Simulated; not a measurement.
# HfO2: relaxing cell and atoms, relaxing the atoms and single point, part 2 of 2

The task, for HfO2: 7 runs in a chain (relaxing cell and atoms, relaxing the atoms and single point).

DFT r2SCAN, scalar-relativistic, plane waves, PAW. The steps go on from the part before.

**5. Single point**

It takes the final geometry of step 2: the geometry is taken 0.125 of the way to that of another step.

File input.yaml:

```yaml
crystal:
  lattice:
    - [5.2467061269, 0.0, 0.0]
    - [0.0, 5.0305151172, 0.0]
    - [0.0, 0.0, 5.0594571661]
  atoms:
    - { symbol: Hf, position: [0.0325048542, 0.2627708794, 0.241060042] }
    - { symbol: Hf, position: [0.4674951458, 0.2627708794, 0.741060042] }
    - { symbol: Hf, position: [0.5325048542, 0.7372291206, 0.241060042] }
    - { symbol: Hf, position: [0.9674951458, 0.7372291206, 0.741060042] }
    - { symbol: O, position: [0.3546501065, 0.0563983616, 0.394526728] }
    - { symbol: O, position: [0.1453498935, 0.0563983616, 0.894526728] }
    - { symbol: O, position: [0.7197664285, 0.4747251065, 0.50491323] }
    - { symbol: O, position: [0.7802335715, 0.4747251065, 1.00491323] }
    - { symbol: O, position: [0.2802335715, 0.5252748935, 1.00491323] }
    - { symbol: O, position: [0.2197664285, 0.5252748935, 0.50491323] }
    - { symbol: O, position: [0.8546501065, 0.9436016384, 0.394526728] }
    - { symbol: O, position: [0.6453498935, 0.9436016384, 0.894526728] }
scf:
  occupations: { method: fixed }
output:
  polarization: { axes: [b3] }
hamiltonian:
  xc: r2scan
kpoints:
  mp_grid: { grid: [4, 4, 6] }
```

On the command line:

```bash
$ dft run input.yaml --threads 8 --pin off --max-ram 28672MiB --backend cpu --events-out ev --progress --plain --runs-dir out
```

Standard output (excerpt; [...] marks lines left out):

```text
Warning: RAYON_NUM_THREADS=8 ignored (pool sized by the plan → 8); use --threads N
[...]
Pseudopotentials: kind: paw
Pseudopotential: Hf, paw, valence charge 26, recommended cutoff 500 eV (meta_gga), Hf.paw
Pseudopotential: O, paw, valence charge 6, recommended cutoff 500 eV (meta_gga), O.paw
Functional definition: r2SCAN
[...]
Crystal: 12 atoms, lattice volume = 133.537 Å³
Basis set: ecut = 500 eV, 3383 PW (Γ), exchange–correlation on 160×160×160 points (64 copies of the dense FFT grid, shifted against one another)
Bands: 92, of which v1, the nominal top of the filled ones, is band 76 counted from 1 (75 counted from 0)
Symmetry: 4 space group operations
Space group: Pca21 (ITA 29), of the structure as read, at distance tolerance 5.1e-5 Å
k-points: 36 of 96 (time reversal used)
[...]
SCF iter   8: F=-67505.343486 eV  HF=-67505.343486 eV  |F-HF|=1.95e-8  |Δ(HF+E_count)|=   1.43e-7  Δρ=6.56e-6  dr2=5.44e-8  dr2_τ=4.57e-9  ethr=6.58e-11  ⟨swp⟩=9.7  Hψ=12504  notcnv=0
[...]
NSCF: frozen V_eff on 39 k-points
SCF converged after 8 iterations
Free energy (F): -67505.343486 eV
[...]
E sigma→0 (E₀):  -67505.343486 eV
Fermi energy:    14.502188 eV
[...]
--- Band table (eV; the first three rows and the last of 36) ---
[...]
--- Formal polarisation (Berry phase): one branch of a lattice of values; only differences between neighbouring runs are physical ---
  axis  mesh            electronic          ionic      p = total  spread (rad)  least overlap  resolved gap  δp at fixed H ≤   (phases in cycles; p mod 2; gap in eV; gap and δp judge the states as solved, not the mesh's step, its correction or the SCF's stop)
  b3    4×4×6          -0.02220208    84.65680336    84.63460128      0.063118         0.9674        5.3886           1.2e-5
  quantum along a1:   0.07858029 e/Å² =   125.899501 µC/cm²
  quantum along a2:   0.07534238 e/Å² =   120.711800 µC/cm²
  quantum along a3:   0.07577585 e/Å² =   121.406291 µC/cm²
```

Run time: 29 s. Hardware: 8 threads of Arm Neoverse V2, shared host; peak memory 1.4 GiB.

**6. Single point**

It takes the final geometry of step 2: the geometry is taken 0.25 of the way to that of another step.

File input.yaml:

```yaml
crystal:
  lattice:
    - [5.2467061269, 0.0, 0.0]
    - [0.0, 5.0305151172, 0.0]
    - [0.0, 0.0, 5.0594571661]
  atoms:
    - { symbol: Hf, position: [0.0325042962, 0.2585148271, 0.2410414737] }
    - { symbol: Hf, position: [0.4674957038, 0.2585148271, 0.7410414737] }
    - { symbol: Hf, position: [0.5325042962, 0.7414851729, 0.2410414737] }
    - { symbol: Hf, position: [0.9674957038, 0.7414851729, 0.7410414737] }
    - { symbol: O, position: [0.3422503756, 0.0427852158, 0.4082891674] }
    - { symbol: O, position: [0.1577496244, 0.0427852158, 0.9082891674] }
    - { symbol: O, position: [0.7073691354, 0.4883347307, 0.5186693589] }
    - { symbol: O, position: [0.7926308646, 0.4883347307, 1.0186693589] }
    - { symbol: O, position: [0.2926308646, 0.5116652693, 1.0186693589] }
    - { symbol: O, position: [0.2073691354, 0.5116652693, 0.5186693589] }
    - { symbol: O, position: [0.8422503756, 0.9572147842, 0.4082891674] }
    - { symbol: O, position: [0.6577496244, 0.9572147842, 0.9082891674] }
scf:
  occupations: { method: fixed }
output:
  polarization: { axes: [b3] }
hamiltonian:
  xc: r2scan
kpoints:
  mp_grid: { grid: [4, 4, 6] }
```

On the command line:

```bash
$ dft run input.yaml --threads 8 --pin off --max-ram 28672MiB --backend cpu --events-out ev --progress --plain --runs-dir out
```

Standard output (excerpt; [...] marks lines left out):

```text
[...]
NSCF: frozen V_eff on 39 k-points
SCF converged after 8 iterations
Free energy (F): -67505.055893 eV
[...]
E sigma→0 (E₀):  -67505.055893 eV
Fermi energy:    14.451612 eV
[...]
--- Band table (eV; the first three rows and the last of 36) ---
[...]
--- Formal polarisation (Berry phase): one branch of a lattice of values; only differences between neighbouring runs are physical ---
  axis  mesh            electronic          ionic      p = total  spread (rad)  least overlap  resolved gap  δp at fixed H ≤   (phases in cycles; p mod 2; gap in eV; gap and δp judge the states as solved, not the mesh's step, its correction or the SCF's stop)
  b3    4×4×6          -0.89518630    85.31531790    84.42013160      0.059425         0.9650        5.6384           1.2e-5
  quantum along a1:   0.07858029 e/Å² =   125.899501 µC/cm²
  quantum along a2:   0.07534238 e/Å² =   120.711800 µC/cm²
  quantum along a3:   0.07577585 e/Å² =   121.406291 µC/cm²
```

It took 29 s on 8 threads of Arm Neoverse V2, shared host; peak memory 1.3 GiB.

**7. Single point**

It takes the final geometry of step 2: the geometry is taken 0.375 of the way to that of another step.

File input.yaml:

```yaml
crystal:
  lattice:
    - [5.2467061269, 0.0, 0.0]
    - [0.0, 5.0305151172, 0.0]
    - [0.0, 0.0, 5.0594571661]
  atoms:
    - { symbol: Hf, position: [0.0325037381, 0.2542587748, 0.2410229054] }
    - { symbol: Hf, position: [0.4674962619, 0.2542587748, 0.7410229054] }
    - { symbol: Hf, position: [0.5325037381, 0.7457412252, 0.2410229054] }
    - { symbol: Hf, position: [0.9674962619, 0.7457412252, 0.7410229054] }
    - { symbol: O, position: [0.3298506446, 0.0291720699, 0.4220516068] }
    - { symbol: O, position: [0.1701493554, 0.0291720699, 0.9220516068] }
    - { symbol: O, position: [0.6949718422, 0.5019443548, 0.5324254878] }
    - { symbol: O, position: [0.8050281578, 0.5019443548, 1.0324254878] }
    - { symbol: O, position: [0.3050281578, 0.4980556452, 1.0324254878] }
    - { symbol: O, position: [0.1949718422, 0.4980556452, 0.5324254878] }
    - { symbol: O, position: [0.8298506446, 0.9708279301, 0.4220516068] }
    - { symbol: O, position: [0.6701493554, 0.9708279301, 0.9220516068] }
scf:
  occupations: { method: fixed }
output:
  polarization: { axes: [b3] }
hamiltonian:
  xc: r2scan
kpoints:
  mp_grid: { grid: [4, 4, 6] }
```

On the command line:

```bash
$ dft run input.yaml --threads 8 --pin off --max-ram 28672MiB --backend cpu --events-out ev --progress --plain --runs-dir out
```

Standard output (excerpt; [...] marks lines left out):

```text
Warning: RAYON_NUM_THREADS=8 ignored (pool sized by the plan → 8); use --threads N
[...]
[... 4 set-up lines as earlier in the session ...]
[...]
Crystal: 12 atoms, lattice volume = 133.537 Å³
Basis set: ecut = 500 eV, 3383 PW (Γ), exchange–correlation on 160×160×160 points (64 copies of the dense FFT grid, shifted against one another)
Bands: 92, of which v1, the nominal top of the filled ones, is band 76 counted from 1 (75 counted from 0)
[... 2 set-up lines as earlier in the session ...]
k-points: 36 of 96 (time reversal used)
[...]
SCF iter   8: F=-67504.807114 eV  HF=-67504.807114 eV  |F-HF|=5.79e-9  |Δ(HF+E_count)|=   9.18e-8  Δρ=5.44e-6  dr2=3.23e-8  dr2_τ=2.51e-9  ethr=6.58e-11  ⟨swp⟩=9.6  Hψ=12394  notcnv=0
[...]
NSCF: frozen V_eff on 39 k-points
SCF converged after 8 iterations
Free energy (F): -67504.807114 eV
[...]
E sigma→0 (E₀):  -67504.807114 eV
Fermi energy:    14.424563 eV
[...]
--- Band table (eV; the first three rows and the last of 36) ---
[...]
--- Formal polarisation (Berry phase): one branch of a lattice of values; only differences between neighbouring runs are physical ---
  axis  mesh            electronic          ionic      p = total  spread (rad)  least overlap  resolved gap  δp at fixed H ≤   (phases in cycles; p mod 2; gap in eV; gap and δp judge the states as solved, not the mesh's step, its correction or the SCF's stop)
  b3    4×4×6           0.23543285    85.97383243    86.20926528      0.036891         0.9632        5.6696           1.1e-5
  quantum along a1:   0.07858029 e/Å² =   125.899501 µC/cm²
  quantum along a2:   0.07534238 e/Å² =   120.711800 µC/cm²
  quantum along a3:   0.07577585 e/Å² =   121.406291 µC/cm²
```

It took 29 s on 8 threads of Arm Neoverse V2, shared host; peak memory 1.4 GiB.

**8. Single point**

It takes the final geometry of step 2: the geometry is taken 0.5 of the way to that of another step.

File input.yaml:

```yaml
crystal:
  lattice:
    - [5.2467061269, 0.0, 0.0]
    - [0.0, 5.0305151172, 0.0]
    - [0.0, 0.0, 5.0594571661]
  atoms:
    - { symbol: Hf, position: [0.03250318, 0.2500027224, 0.2410043371] }
    - { symbol: Hf, position: [0.46749682, 0.2500027224, 0.7410043371] }
    - { symbol: Hf, position: [0.53250318, 0.7499972776, 0.2410043371] }
    - { symbol: Hf, position: [0.96749682, 0.7499972776, 0.7410043371] }
    - { symbol: O, position: [0.3174509137, 0.0155589241, 0.4358140462] }
    - { symbol: O, position: [0.1825490863, 0.0155589241, 0.9358140462] }
    - { symbol: O, position: [0.6825745491, 0.5155539789, 0.5461816166] }
    - { symbol: O, position: [0.8174254509, 0.5155539789, 1.0461816166] }
    - { symbol: O, position: [0.3174254509, 0.4844460211, 1.0461816166] }
    - { symbol: O, position: [0.1825745491, 0.4844460211, 0.5461816166] }
    - { symbol: O, position: [0.8174509137, 0.9844410759, 0.4358140462] }
    - { symbol: O, position: [0.6825490863, 0.9844410759, 0.9358140462] }
scf:
  occupations: { method: fixed }
output:
  polarization: { axes: [b3] }
hamiltonian:
  xc: r2scan
kpoints:
  mp_grid: { grid: [4, 4, 6] }
```

On the command line:

```bash
$ dft run input.yaml --threads 8 --pin off --max-ram 28672MiB --backend cpu --events-out ev --progress --plain --runs-dir out
```

Standard output (excerpt; [...] marks lines left out):

```text
Warning: at least one further symmetry operation maps every atom of the structure, as the run holds it, onto an atom to within 2.63e-5 (fractional), and is not used: no operation is sought that the atoms, as the run holds them, miss by more than 2.00e-5, twice crystal.symmetry.tolerance [...]
Warning: RAYON_NUM_THREADS=8 ignored (pool sized by the plan → 8); use --threads N
[...]
[... 4 set-up lines as earlier in the session ...]
[...]
Crystal: 12 atoms, lattice volume = 133.537 Å³
Basis set: ecut = 500 eV, 3383 PW (Γ), exchange–correlation on 160×160×160 points (64 copies of the dense FFT grid, shifted against one another)
Bands: 92, of which v1, the nominal top of the filled ones, is band 76 counted from 1 (75 counted from 0)
[... 2 set-up lines as earlier in the session ...]
[...]
SCF iter   7: F=-67504.711195 eV  HF=-67504.711195 eV  |F-HF|=2.17e-8  |Δ(HF+E_count)|=   1.69e-7  Δρ=6.97e-6  dr2=4.82e-8  dr2_τ=3.86e-9  ethr=6.58e-11  ⟨swp⟩=10.4  Hψ=12598  notcnv=0
[...]
NSCF: frozen V_eff on 39 k-points
SCF converged after 7 iterations
Free energy (F): -67504.711195 eV
[...]
E sigma→0 (E₀):  -67504.711195 eV
Fermi energy:    14.443256 eV
[...]
--- Band table (eV; the first three rows and the last of 36) ---
[...]
--- Formal polarisation (Berry phase): one branch of a lattice of values; only differences between neighbouring runs are physical ---
  axis  mesh            electronic          ionic      p = total  spread (rad)  least overlap  resolved gap  δp at fixed H ≤   (phases in cycles; p mod 2; gap in eV; gap and δp judge the states as solved, not the mesh's step, its correction or the SCF's stop)
  b3    4×4×6          -0.63223558    86.63234697    86.00011139      0.000022         0.9626        5.6282           1.1e-5
  quantum along a1:   0.07858029 e/Å² =   125.899501 µC/cm²
  quantum along a2:   0.07534238 e/Å² =   120.711800 µC/cm²
  quantum along a3:   0.07577585 e/Å² =   121.406291 µC/cm²
```

Run time: 28 s. Hardware: 8 threads of Arm Neoverse V2, shared host; peak memory 1.3 GiB.

**9. Results**

The summary covers parts 1 to 2.

```
step  k mesh  volume (Å³/atom)  pressure (GPa)  energy above the lowest (meV/atom)  gap on the mesh (eV)  time
   2   4×4×4             11.13             0.0                                 0.0                  4.99  79 s
   3   4×4×4             11.13             0.0                                 0.0                  4.99  58 s
   4   4×4×6             11.13             n/a                                 0.0                  4.95  29 s
   5   4×4×6             11.13             n/a                                12.1                  5.13  29 s
   6   4×4×6             11.13             n/a                                36.1                  5.34  29 s
   7   4×4×6             11.13             n/a                                56.8                  5.54  29 s
   8   4×4×6             11.13             n/a                                64.8                  5.60  28 s
```

| quantity | value |
| --- | --- |
| relaxed cell, step 2 | a = 5.247 Å, b = 5.031 Å, c = 5.059 Å, α = 90.00°, β = 90.00°, γ = 90.00° |

**Reading.** Spin-orbit coupling is left out, which matters for the bands of Hf.

The gaps are Kohn-Sham values of a semilocal functional, not quasiparticle or optical gaps. Such gaps usually fall short of the measured ones.
